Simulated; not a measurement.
# NaTa4F: what a guessed cell relaxes into, part 4 of 4

Aim: relax a trial structure of NaTa4F and see where it ends.

DFT PBE, scalar-relativistic, plane waves, PAW. Earlier steps stand in the parts before.

## (8) Summary of results

This closing draws on all 4 parts. Changes of volume or cell count from the first structure of part 1.

| quantity | value |
| --- | --- |
| symmetry at the end (tolerance 0.05 Å) | space group F-43m (No. 216) |
| conventional cell | a = 7.916 Å, b = 7.916 Å, c = 7.916 Å, α = 90.00°, β = 90.00°, γ = 90.00° |
| volume | 20.67 Å³/atom |
| energy over the elements (uncorrected; H, N, O, F and Cl as molecules) | +0.88 eV/atom |
| gap on the mesh | none (metal) |

**Reading.** The space group F-43m (No. 216) is kept, and the volume per atom grows by 17.8 % from the first guess. The formation energy is positive, so the separate elements lie lower. No finished test with a distortion of lower symmetry is shown, so the end may be a saddle point. Spin-orbit coupling is left out for Ta. Other magnetic orders were not searched.

Cost: 6 of the runs behind this (inputs of 6 atoms) needed 2.7 to 51 s of wall time each (median 11 s), on one thread of Arm Neoverse V2. The hosts were shared with other jobs. The program was a development build.
